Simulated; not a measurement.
# CH7NSSi: a spread of methods and bases

How do the results and run time of CH7NSSi respond when the settings are drawn wide?

Program: an electronic-structure code, Gaussian basis. Level of theory: the settings change from run to run. These are calculated values, not measurements.

**1. The relaxed structure**

The geometry comes from an earlier relaxation with PBE0-D4 in a triple-zeta def2 set; it is a stationary point, not always the lowest conformer.

SMILES `CS[SiH2]N`, 11 atoms, charge 0, spin multiplicity 1.

Atoms are counted from 1 here; the program's logs count them from 0.

Bond lengths: C1–S2 1.815 Å, C1–H5 1.090 Å, C1–H6 1.090 Å, C1–H7 1.089 Å, S2–Si3 2.131 Å, Si3–N4 1.711 Å, Si3–H8 1.484 Å, Si3–H9 1.486 Å, N4–H10 1.006 Å, N4–H11 1.005 Å. Angles: S2–C1–H5 110.9°, S2–C1–H6 111.0°, S2–C1–H7 107.2°, H5–C1–H6 109.9°, H5–C1–H7 108.8°, H6–C1–H7 108.9°, C1–S2–Si3 99.5°, S2–Si3–N4 116.3°, S2–Si3–H8 102.6°, S2–Si3–H9 110.0°, N4–Si3–H8 111.3°, N4–Si3–H9 104.7°, H8–Si3–H9 112.0°, Si3–N4–H10 122.3°, Si3–N4–H11 120.8°, H10–N4–H11 112.1°.

**2. RPA/cc-pVTZ**

Set apart from the defaults: correlated electrons set to outside_noble_gas.

The input, in.yaml:

```yaml
crystal:
  periodic: [false, false, false]
  atoms:
    - {symbol: C, position_ang: [-0.800625, 1.649638, -0.274704]}
    - {symbol: S, position_ang: [-1.465920, 0.287890, 0.723824]}
    - {symbol: Si, position_ang: [0.271741, -0.940154, 0.846135]}
    - {symbol: N, position_ang: [0.897551, -1.519712, -0.636787]}
    - {symbol: H, position_ang: [-0.420124, 1.282496, -1.227925]}
    - {symbol: H, position_ang: [-0.011285, 2.177645, 0.261147]}
    - {symbol: H, position_ang: [-1.620926, 2.340681, -0.465904]}
    - {symbol: H, position_ang: [-0.180264, -2.055455, 1.713670]}
    - {symbol: H, position_ang: [1.392139, -0.177744, 1.456754]}
    - {symbol: H, position_ang: [0.339149, -2.049495, -1.285037]}
    - {symbol: H, position_ang: [1.663762, -1.052789, -1.090573]}
basis:
  gaussian: {orbitals: cc-pVTZ}
hamiltonian: {xc: {name: HF}}
correlation: {method: rpa, electrons: outside_noble_gas}
```

Launch:

```console
dft run in.yaml --threads 4 --pin off --events-out ev --progress --plain --max-ram 10444MiB
```

The log of the run:

```text
Functional definition: HF
  name "HF"
  cite "Fock, Z. Phys. 61, 126 (1930) doi:10.1007/BF01340294"
  parent pbe
  exchange = exact_x
  correlation = 0
1280 factors; integrals over basis functions are off by at most 9.0e-4 eV
mean field evaluation 1: about -21302.5790 eV, gradient 3.6e1 eV
mean field evaluation 2: about -21302.8295 eV, gradient 3.6e1 eV
mean field evaluation 4: about -21305.9407 eV, gradient 3.6e0 eV
mean field evaluation 8: about -21305.9912 eV, gradient 1.9e-1 eV
mean field -21305.99141968 eV, -782.9807429537 hartree, gradient 2.9e-6 eV, S^2 0.000000; 0 other end points of the search recorded, 0 dependent functions left out
12 core orbitals not correlated: weight in the atoms' cores, before any rotation towards them, 1.000 or more for the frozen orbitals, at most 0.000 for the correlated occupied ones
reference -21305.99141968 eV, -782.9807429537 hartree; 13, 13 occupied and 201, 201 virtual orbitals, 1280 factors
Total energy: -21329.36782649 eV, -783.8398100589 hartree
```

Wall time 1.6 s (4 threads of Intel Xeon 6975P-C, shared host).

**3. wPBEh/def2-SVPD**

Set apart from the defaults: finite nuclei.

Changes to in.yaml since step 2:

```diff
@@ -15,4 +15,3 @@
 basis:
-  gaussian: {orbitals: cc-pVTZ}
-hamiltonian: {xc: {name: HF}}
-correlation: {method: rpa, electrons: outside_noble_gas}
+  gaussian: {orbitals: def2-SVPD, nuclear_model: gaussian}
+hamiltonian: {xc: {name: wPBEh}}
```

Launched as before.

The log of the run, cut to the lines that bear on the results:

```text
Functional definition: wPBEh
  name "wPBEh"
  cite "Heyd, Scuseria & Ernzerhof, J. Chem. Phys. 118, 8207 (2003) doi:10.1063/1.1564060"
  cite "Krukau, Vydrov, Izmaylov & Scuseria, J. Chem. Phys. 125, 224106 (2006) doi:10.1063/1.2404663"
  cite "Heyd & Scuseria, J. Chem. Phys. 120, 7274 (2004) doi:10.1063/1.1668634"
  cite "Ernzerhof & Perdew, J. Chem. Phys. 109, 3313 (1998) doi:10.1063/1.476928"
  cite "Perdew, Burke & Ernzerhof, Phys. Rev. Lett. 77, 3865 (1996) doi:10.1103/PhysRevLett.77.3865"
  parent pbe
[...]
1312 factors; their error is unknown
188 factors; integrals over basis functions are off by at most 5.2e-7 eV
[...]
mean field -21339.01524733 eV, -784.1943462354 hartree, gradient 3.0e-5 eV, S^2 0.000000; 0 other end points of the search recorded, 0 dependent functions left out
reference -21339.01530369 eV, -784.1943483065 hartree; 25, 25 occupied and 122, 122 virtual orbitals, 1312 factors
Total energy: -21339.01530369 eV, -784.1943483065 hartree
```

It took 1.1 s on 4 threads of Intel Xeon 6975P-C, shared host.

**4. B3LYP/6-31++G****

This run has multiplicity 3, atoms shaken by 0.15 Å, D3(BJ) with three-body dispersion.

The input, in.yaml:

```yaml
crystal:
  periodic: [false, false, false]
  atoms:
    - {symbol: C, position_ang: [-0.717894, 1.443472, -0.077563]}
    - {symbol: S, position_ang: [-1.573001, 0.442696, 0.797655]}
    - {symbol: Si, position_ang: [0.139986, -1.130155, 0.740266]}
    - {symbol: N, position_ang: [0.812278, -1.908244, -0.655858]}
    - {symbol: H, position_ang: [-0.499115, 1.284147, -1.244309]}
    - {symbol: H, position_ang: [-0.092181, 2.323367, 0.010134]}
    - {symbol: H, position_ang: [-1.665293, 2.353606, -0.598715]}
    - {symbol: H, position_ang: [-0.233514, -2.231325, 1.585844]}
    - {symbol: H, position_ang: [1.307316, -0.279546, 1.368434]}
    - {symbol: H, position_ang: [0.027245, -2.167170, -1.291493]}
    - {symbol: H, position_ang: [1.737101, -0.958842, -0.853316]}
basis:
  gaussian: {orbitals: "6-31++G**"}
magnetization: {spin_polarized: true, initial_magnetization: 2}
hamiltonian: {xc: {name: B3LYP}, dispersion: d3bjatm}
output: {forces: true}
```

The command is unchanged.

The log of the run, cut to the lines that bear on the results:

```text
Functional definition: B3LYP
  name "B3LYP"
  cite "Stephens, Devlin, Chabalowski & Frisch, J. Phys. Chem. 98, 11623 (1994) doi:10.1021/j100096a001"
  cite "Becke, Phys. Rev. A 38, 3098 (1988) doi:10.1103/PhysRevA.38.3098"
  cite "Lee, Yang & Parr, Phys. Rev. B 37, 785 (1988) doi:10.1103/PhysRevB.37.785"
  cite "Vosko, Wilk & Nusair, Can. J. Phys. 58, 1200 (1980) doi:10.1139/p80-159"
[...]
1133 factors; integrals over basis functions are off by at most 1.2e-3 eV
[...]
mean field -21346.93601821 eV, -784.4854291961 hartree, gradient 6.3e-6 eV, S^2 2.008370; 9 other end points of the search recorded, 0 dependent functions left out
[...]
reference -21346.93633581 eV, -784.4854408680 hartree; 26, 24 occupied and 100, 102 virtual orbitals, 1133 factors
Total energy: -21347.39312408 eV, -784.5022275272 hartree
Atom 0 at    -0.717894     1.443472    -0.077563 Å, force    -0.450928     8.089038    -9.547052 eV/Å
Atom 1 at    -1.573001     0.442696     0.797655 Å, force    -1.935458    -4.382105     3.804603 eV/Å
Atom 2 at     0.139986    -1.130155     0.740266 Å, force     1.011211     0.409097     1.229576 eV/Å
Atom 3 at     0.812278    -1.908244    -0.655858 Å, force     1.099427     2.144004    -0.187387 eV/Å
Atom 4 at    -0.499115     1.284147    -1.244309 Å, force     0.003139    -1.096768     2.271563 eV/Å
Atom 5 at    -0.092181     2.323367     0.010134 Å, force     1.008772    -0.458454     1.829835 eV/Å
Atom 6 at    -1.665293     2.353606    -0.598715 Å, force     1.562021    -1.812262     1.411784 eV/Å
Atom 7 at    -0.233514    -2.231325     1.585844 Å, force    -0.583129    -0.341519     0.959933 eV/Å
Atom 8 at     1.307316    -0.279546     1.368434 Å, force    -1.187442    -0.651609    -0.366938 eV/Å
Atom 9 at     0.027245    -2.167170    -1.291493 Å, force     1.028132     0.145332    -0.555782 eV/Å
Atom 10 at     1.737101    -0.958842    -0.853316 Å, force    -1.555744    -2.044754    -0.850135 eV/Å
Dipole moment:    -0.399030     0.464689     0.019777 e Å
```

Run time: 8 s. Hardware: 4 threads of Intel Xeon 6975P-C, shared host.

Largest force 12.521 eV/Å, dipole 2.94 D, ⟨S²⟩ 2.008.

**5. revPBE/aug-pcseg-2**

Options: a grid of angular degree 23, finite nuclei, D3(BJ) with three-body dispersion.

The input, in.yaml:

```yaml
crystal:
  periodic: [false, false, false]
  atoms:
    - {symbol: C, position_ang: [-0.800625, 1.649638, -0.274704]}
    - {symbol: S, position_ang: [-1.465920, 0.287890, 0.723824]}
    - {symbol: Si, position_ang: [0.271741, -0.940154, 0.846135]}
    - {symbol: N, position_ang: [0.897551, -1.519712, -0.636787]}
    - {symbol: H, position_ang: [-0.420124, 1.282496, -1.227925]}
    - {symbol: H, position_ang: [-0.011285, 2.177645, 0.261147]}
    - {symbol: H, position_ang: [-1.620926, 2.340681, -0.465904]}
    - {symbol: H, position_ang: [-0.180264, -2.055455, 1.713670]}
    - {symbol: H, position_ang: [1.392139, -0.177744, 1.456754]}
    - {symbol: H, position_ang: [0.339149, -2.049495, -1.285037]}
    - {symbol: H, position_ang: [1.663762, -1.052789, -1.090573]}
basis:
  gaussian: {orbitals: aug-pcseg-2, final_grid: {core_spheres: 8, valence_spheres: 7, degree: 23}, nuclear_model: gaussian}
hamiltonian: {xc: {name: revPBE}, dispersion: d3bjatm}
```

Same command.

The log of the run:

```text
Functional definition: revPBE
  name "revPBE"
  cite "Zhang & Yang, Phys. Rev. Lett. 80, 890 (1998) doi:10.1103/PhysRevLett.80.890"
  cite "Perdew, Burke & Ernzerhof, Phys. Rev. Lett. 77, 3865 (1996) doi:10.1103/PhysRevLett.77.3865"
  parameter kappa = 1.245
  parameter beta = 0.06672455060314922
  exchange = pbe_x(kappa = kappa, mu = beta*pi^2/3)
  correlation = pbe_c(beta = beta)
1479 factors; their error is unknown
mean field evaluation 1: about -21336.9928 eV, gradient 8.9e1 eV
mean field evaluation 2: about -21276.8544 eV, gradient 1.6e2 eV
mean field evaluation 4: about -21352.5701 eV, gradient 1.8e1 eV
mean field evaluation 8: about -21353.4098 eV, gradient 1.6e-1 eV
mean field evaluation 16: about -21353.3662 eV, gradient 5.0e-4 eV
mean field -21353.36622152 eV, -784.7217348095 hartree, gradient 3.7e-5 eV, S^2 0.000000; 0 other end points of the search recorded, 0 dependent functions left out
reference -21353.36631664 eV, -784.7217383050 hartree; 25, 25 occupied and 328, 328 virtual orbitals, 1479 factors
Total energy: -21353.98253474 eV, -784.7443839025 hartree
```

Wall time 1.6 s (4 threads of Intel Xeon 6975P-C, shared host).

**6. B2GP-PLYP/def2-TZVPD**

Set apart from the defaults: charge -1, multiplicity 2, a point charge of 1.00 e beside it.

Changes to in.yaml since step 5:

```diff
@@ -15,3 +15,5 @@
 basis:
-  gaussian: {orbitals: aug-pcseg-2, final_grid: {core_spheres: 8, valence_spheres: 7, degree: 23}, nuclear_model: gaussian}
-hamiltonian: {xc: {name: revPBE}, dispersion: d3bjatm}
+  gaussian: {orbitals: def2-TZVPD, point_charges: [{charge: 1.00, position_ang: [5.749, 0.678, -0.267]}]}
+total_charge: -1
+magnetization: {spin_polarized: true, initial_magnetization: 1}
+hamiltonian: {xc: {name: B2GP-PLYP}}
```

The command is unchanged.

The log of the run, cut to the lines that bear on the results:

```text
Functional definition: B2GP-PLYP
  name "B2GP-PLYP"
  cite "Karton, Tarnopolsky, Lamère, Schatz & Martin, J. Phys. Chem. A 112, 12868 (2008) doi:10.1021/jp801805p"
  cite "Becke, Phys. Rev. A 38, 3098 (1988) doi:10.1103/PhysRevA.38.3098"
  cite "Lee, Yang & Parr, Phys. Rev. B 37, 785 (1988) doi:10.1103/PhysRevB.37.785"
[...]
1545 factors; integrals over basis functions are off by at most 9.3e-4 eV
[...]
a density is far from that of the atoms, so the factors are made again for it
1642 factors; integrals over basis functions are off by at most 9.0e-4 eV
[...]
mean field -21339.81255910 eV, -784.2236469023 hartree, gradient 2.5e-6 eV, S^2 0.750289; 1 other end points of the search recorded, 0 dependent functions left out
12 core orbitals not correlated: weight in the atoms' cores, before any rotation towards them, 1.000 or more for the frozen orbitals, at most 0.000 for the correlated occupied ones
reference -21339.81269545 eV, -784.2236519132 hartree; 14, 13 occupied and 200, 201 virtual orbitals, 1642 factors
second order -21.68132436 eV of doubles, -0.00000000 eV of singles
Total energy: -21347.61797222 eV, -784.5104905439 hartree
```

Run time: 10 s. Hardware: 4 threads of Intel Xeon 6975P-C, shared host; peak memory 0.82 GiB.

⟨S²⟩ 0.750.

(Part 1 of 2 ends here.)
